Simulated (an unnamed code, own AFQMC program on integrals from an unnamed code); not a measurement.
# The sulfur atom (triplet): quantum Monte Carlo beside coupled cluster, cc-pVDZ, part 2 of 2

unnamed code, Gaussian basis, and an in-house AFQMC program on its integrals; all values are calculated; cc-pVDZ, frozen cores.

## Step 13: CCSDTQ on UHF

The input, in.yaml:

```yaml
crystal:
  periodic: [false, false, false]
  atoms:
    - {symbol: S, position_ang: [0.000000, 0.000000, 0.000000]}
basis:
  gaussian: {orbitals: cc-pVDZ}
magnetization: {spin_polarized: true, initial_magnetization: 2}
correlation: {method: ccsdtq, electrons: outside_noble_gas}
```

Command:

```sh
$ dft run in.yaml --threads 1 --pin off --events-out ev --progress --plain --max-ram 24576MiB --backend cuda --devices 0, --max-vram 18GiB
```

Log:

```text
Functional definition: HF
  name "HF"
  cite "Fock, Z. Phys. 61, 126 (1930) doi:10.1007/BF01340294"
  parent pbe
  exchange = exact_x
  correlation = 0
129 factors; integrals over basis functions are off by at most 2.7e-8 eV
mean field evaluation 1: about -10816.2573 eV, gradient 4.4e0 eV
mean field evaluation 2: about -10816.2635 eV, gradient 4.4e0 eV
mean field evaluation 4: about -10816.4367 eV, gradient 3.7e-1 eV
mean field evaluation 8: about -10816.4390 eV, gradient 3.5e-3 eV
mean field evaluation 16: about -10816.4375 eV, gradient 3.7e-1 eV
mean field evaluation 32: about -10816.4390 eV, gradient 1.7e-4 eV
mean field evaluation 64: about -10816.4390 eV, gradient 2.5e-3 eV
mean field -10816.43899819 eV, -397.4968015378 hartree, gradient 7.1e-6 eV, S^2 2.006916; 4 other end points of the search recorded, 0 dependent functions left out
5 core orbitals not correlated: weight in the atoms' cores, before any rotation towards them, 1.000 or more for the frozen orbitals, at most 0.000 for the correlated occupied ones
reference -10816.43899819 eV, -397.4968015378 hartree; 4, 2 occupied and 9, 11 virtual orbitals, 129 factors
second order -2.28036578 eV of doubles, -0.00000000 eV of singles
cycle   1  -2.67430843 eV  change   -3.9e-1 eV  update   4.1e-2
cycle   2  -2.82488831 eV  change   -1.5e-1 eV  update   1.5e-2
cycle   3  -2.83351580 eV  change   -8.6e-3 eV  update   2.8e-3
cycle   4  -2.83332219 eV  change    1.9e-4 eV  update   6.5e-4
cycle   5  -2.83357336 eV  change   -2.5e-4 eV  update   1.6e-4
cycle   6  -2.83359276 eV  change   -1.9e-5 eV  update   4.0e-5
cycle   7  -2.83357155 eV  change    2.1e-5 eV  update   1.0e-5
cycle   8  -2.83357073 eV  change    8.1e-7 eV  update   3.0e-6
cycle   9  -2.83357081 eV  change   -7.8e-8 eV  update   8.7e-7
cycle  10  -2.83357048 eV  change    3.3e-7 eV  update   2.4e-7
Total energy: -10819.27256867 eV, -397.6009333321 hartree
```

It took 6 s on 1 × NVIDIA H100 80GB HBM3 with 1 thread of AMD EPYC 7R13 (Zen 3), shared host.

From the report: ⟨S²⟩ of the determinant 2.007 (pure triplet: 2.00); correlation -2.8336 eV; T1 0.007; largest double amplitude 0.05.

## Step 14: Phaseless AFQMC, CISD trial on UHF

It reads the integrals that the CCSD(T) run on this determinant wrote.

Command:

```sh
$ afqmc ham --method phaseless --trial cisd --walkers 4000 --populations 20 --least-time 60 --time-step 0.005 --steps-per-block 50 --equilibration-blocks 28 --max-blocks 4000 --target-error 9e-05 --factor-cut 1e-05 --start spin_pure --seed 1635 --release-times 0.24,0.5,1,1.5 --release-step 0.02 --release-every 3 --taylor-order 6
```

Log:

```text
orbitals 13  electrons 4 2  factors 69 of 103
reference energy -397.49680154 Eh
CCSD correlation -0.10261424 Eh in 9 cycles, weight of the determinant in the CISD state 0.9482
energy of the start -397.599368 Eh
 block  time / (1/Eh)  mean weight  energy / Eh
     1     0.250  0.9999  -397.598975
     2     0.500  1.0000  -397.599312
     3     0.750  1.0001  -397.599704
     4     1.000  1.0000  -397.600021
     5     1.250  0.9999  -397.600290
     6     1.500  0.9999  -397.600578
     7     1.750  0.9999  -397.600622
     8     2.000  1.0000  -397.600701
     9     2.250  1.0000  -397.600849
    10     2.500  1.0000  -397.600816
    11     2.750  1.0001  -397.600932
    12     3.000  0.9999  -397.600812
    13     3.250  0.9999  -397.601009
    14     3.500  0.9999  -397.600887
    15     3.750  0.9999  -397.600845
    16     4.000  1.0001  -397.600860
    17     4.250  0.9999  -397.600823
    18     4.500  0.9998  -397.600848
    19     4.750  1.0000  -397.600742
    20     5.000  1.0000  -397.600690
    21     5.250  0.9999  -397.600859
    22     5.500  1.0002  -397.601018
    23     5.750  0.9999  -397.601093
    24     6.000  1.0001  -397.600876
    25     6.250  0.9999  -397.600964
    26     6.500  1.0001  -397.600987
    27     6.750  1.0001  -397.600904
    28     7.000  1.0000  -397.600898
    29     7.250  1.0002  -397.600920
    30     7.500  0.9999  -397.600873
    31     7.750  0.9999  -397.600792
    32     8.000  1.0000  -397.600751
    33     8.250  1.0000  -397.600654
    34     8.500  0.9998  -397.600815
    35     8.750  1.0001  -397.600875
    36     9.000  0.9998  -397.600629
    37     9.250  0.9999  -397.600761
    38     9.500  1.0001  -397.600682
    39     9.750  1.0002  -397.600661
    40    10.000  1.0002  -397.600776
    41    10.250  1.0001  -397.600958
    42    10.500  0.9998  -397.600893
    43    10.750  1.0000  -397.598716
    44    11.000  1.0000  -397.600863
    45    11.250  1.0000  -397.600636
    46    11.500  1.0001  -397.600639
    47    11.750  0.9998  -397.600715
    48    12.000  1.0001  -397.600799
    49    12.250  0.9999  -397.600777
    50    12.500  0.9999  -397.600818
    51    12.750  1.0000  -397.600691
    52    13.000  1.0000  -397.600762
    53    13.250  1.0000  -397.600772
    54    13.500  1.0002  -397.600750
    55    13.750  1.0001  -397.600614
    56    14.000  1.0001  -397.600767
    57    14.250  1.0000  -397.600685
    58    14.500  1.0000  -397.600645
    59    14.750  0.9998  -397.600730
    60    15.000  1.0000  -397.600741
    61    15.250  0.9999  -397.600983
    62    15.500  0.9999  -397.601154
    63    15.750  0.9997  -397.601036
    64    16.000  0.9998  -397.601031
    65    16.250  0.9999  -397.600819
    66    16.500  0.9999  -397.601146
    67    16.750  1.0001  -397.601090
    68    17.000  1.0000  -397.600568
    69    17.250  1.0002  -397.600806
    70    17.500  1.0000  -397.600672
    71    17.750  1.0000  -397.600709
    72    18.000  0.9999  -397.600954
    73    18.250  1.0002  -397.600757
    74    18.500  0.9999  -397.600972
    75    18.750  0.9999  -397.600633
    76    19.000  1.0000  -397.600628
    77    19.250  0.9999  -397.600770
    78    19.500  0.9998  -397.600754
error from the spread of 20 populations
released: time / (1/Eh)  energy / Eh  error  mean overlap
  0.24  -397.600868  0.000024  0.9992
  0.50  -397.600588  0.000286  0.9993
  1.00  -397.600908  0.000022  0.9999
  1.50  -397.600910  0.000017  0.9981
energy -397.600753 +/- 0.000060 Eh
```

Energy -10819.2677 ± 0.0016 eV. Caveats: constraint bias not in the error.

## Step 15: Phaseless AFQMC, single-determinant trial on UHF

It reads the integrals that the CCSD(T) run on this determinant wrote.

Command:

```sh
$ afqmc ham --method phaseless --trial hf --walkers 4000 --populations 20 --least-time 40 --time-step 0.005 --steps-per-block 20 --equilibration-blocks 112 --max-blocks 4000 --target-error 0.00045 --factor-cut 1e-05 --start spin_pure --seed 325 --taylor-order 6
```

Log:

```text
orbitals 13  electrons 4 2  factors 69 of 103
reference energy -397.49680154 Eh
CCSD correlation -0.10261424 Eh in 9 cycles, weight of the determinant in the CISD state 0.9482
energy of the start -397.496875 Eh
 block  time / (1/Eh)  mean weight  energy / Eh
     1     0.100  1.0004  -397.515409
     2     0.200  1.0005  -397.530607
     3     0.300  1.0009  -397.542824
     4     0.400  1.0005  -397.552821
     5     0.500  1.0005  -397.561933
     6     0.600  1.0004  -397.567854
     7     0.700  1.0005  -397.573179
     8     0.800  1.0004  -397.577256
     9     0.900  1.0001  -397.581836
    10     1.000  1.0002  -397.584927
    13     1.300  1.0000  -397.590669
    19     1.900  1.0002  -397.597986
    25     2.500  0.9999  -397.599557
    31     3.100  1.0000  -397.601928
    37     3.700  0.9999  -397.598754
    43     4.300  1.0002  -397.598914
    49     4.900  1.0001  -397.596956
    55     5.500  1.0001  -397.599537
    61     6.100  0.9999  -397.599562
    67     6.700  1.0000  -397.601380
    73     7.300  0.9997  -397.601551
    79     7.900  1.0002  -397.602250
    85     8.500  0.9999  -397.599909
    91     9.100  0.9999  -397.595917
    97     9.700  1.0003  -397.596396
   103    10.300  1.0000  -397.599966
   109    10.900  1.0001  -397.600297
   115    11.500  1.0001  -397.596836
   121    12.100  1.0001  -397.598493
   127    12.700  0.9994  -397.598422
   133    13.300  1.0000  -397.598270
   139    13.900  1.0001  -397.596070
   145    14.500  1.0000  -397.600113
   151    15.100  1.0000  -397.599508
   157    15.700  0.9999  -397.597597
   163    16.300  1.0002  -397.598105
   169    16.900  0.9999  -397.599127
   175    17.500  1.0001  -397.597362
   181    18.100  0.9997  -397.598784
   187    18.700  1.0002  -397.597228
   193    19.300  0.9999  -397.595595
   199    19.900  1.0002  -397.596938
   205    20.500  1.0002  -397.600840
   211    21.100  1.0000  -397.599676
   217    21.700  0.9994  -397.597811
   223    22.300  0.9999  -397.598193
   229    22.900  1.0000  -397.596780
   235    23.500  1.0000  -397.596707
   241    24.100  0.9999  -397.597768
   247    24.700  1.0004  -397.598746
   253    25.300  1.0002  -397.596892
   259    25.900  0.9999  -397.597719
error from the spread of 20 populations
energy -397.597997 +/- 0.000412 Eh
```

Hardware: 1 × NVIDIA H100 80GB HBM3 with 2 threads of AMD EPYC 7R13 (Zen 3), shared host.

Energy -10819.1927 ± 0.0112 eV. Caveats: constraint bias not in the error.

## Step 16: Free-projection AFQMC, CISD trial on UHF

It reads the integrals that the CCSD(T) run on this determinant wrote.

Command:

```sh
$ afqmc ham --method free --trial cisd --walkers 4000 --time-step 0.03 --max-blocks 4000 --target-error 0.00018 --factor-cut 1e-05 --seed 2978 --times 0,0.3,0.6,1.2,1.8,2.4,3.6,4.8,6 --taylor-order 8
```

Log:

```text
orbitals 13  electrons 4 2  factors 69 of 103
reference energy -397.49680154 Eh
CCSD correlation -0.10261424 Eh in 9 cycles, weight of the determinant in the CISD state 0.9482
repeat  energy at the last time / Eh  error
    10  -397.600994  0.000032
    20  -397.600964  0.000027
    30  -397.600956  0.000019
time / (1/Eh)  energy / Eh  error  mean overlap
  0.00  -397.599416  0.000004  1.0548
  0.30  -397.600301  0.000008  1.0562
  0.60  -397.600646  0.000011  1.0568
  1.20  -397.600866  0.000011  1.0578
  1.80  -397.600916  0.000011  1.0594
  2.40  -397.600918  0.000013  1.0597
  3.60  -397.600938  0.000013  1.0607
  4.80  -397.600899  0.000017  1.0694
  6.00  -397.600953  0.000018  1.0658
energy -397.600953 +/- 0.000018 Eh
```

Energy -10819.2731 ± 0.0005 eV. Caveats: remainder of the start not in the error.

## Step 17: All levels side by side

The full CI on restricted orbitals is not used as the yardstick for these unrestricted rows.

On the UHF determinant, counted from CCSDTQ (a yardstick, not exact):

```tsv
level	energy (eV)	from CCSDTQ (meV)	statistical error (meV)
HF	-10816.4390	+2833.6	
MP2	-10818.7194	+553.2	
CCSD	-10819.2313	+41.3	
CCSD(T)	-10819.2622	+10.4	
CCSDT(Q)	-10819.2720	+0.6	
CCSDTQ	-10819.2726	0.0	
Phaseless AFQMC, CISD trial, step 0.005, 4000 walkers	-10819.2677	+4.9	1.6
Phaseless AFQMC, single-determinant trial, step 0.005, 4000 walkers	-10819.1927	+79.9	11.2
Free-projection AFQMC, CISD trial, step 0.03, 4000 walkers	-10819.2731	-0.5	0.5
```

The functionals' totals stand on their own zeros and serve differences with other points: PBE -10828.239 eV; r2SCAN -10832.230 eV; PBE0 -10829.252 eV; B3LYP -10833.535 eV; wB97M-V -10832.429 eV; B2PLYP -10829.425 eV.

## Step 18: What came out

This closing draws on all 2 parts.

| quantity | value |
| --- | --- |
| CCSD(T) on UHF from CCSDTQ | +10.4 meV |
| Phaseless AFQMC, CISD trial on UHF from CCSDTQ | +4.9 ± 1.6 meV |
| Phaseless AFQMC, single-determinant trial on UHF from CCSDTQ | +79.9 ± 11.2 meV |
| Free-projection AFQMC, CISD trial on UHF from CCSDTQ | -0.5 ± 0.5 meV |

What this shows: On UHF the phaseless walk with the CISD trial lies +4.9 meV from CCSDTQ, within three error bars. A single-determinant trial moves the result by +75.0 meV. Free projection has no constraint; at the last time it gives -0.5 ± 0.5 meV, and from a start that isn't spin pure other spins can mix in. Error bars are statistical and leave out the constraint, the time step and what remains of the start.
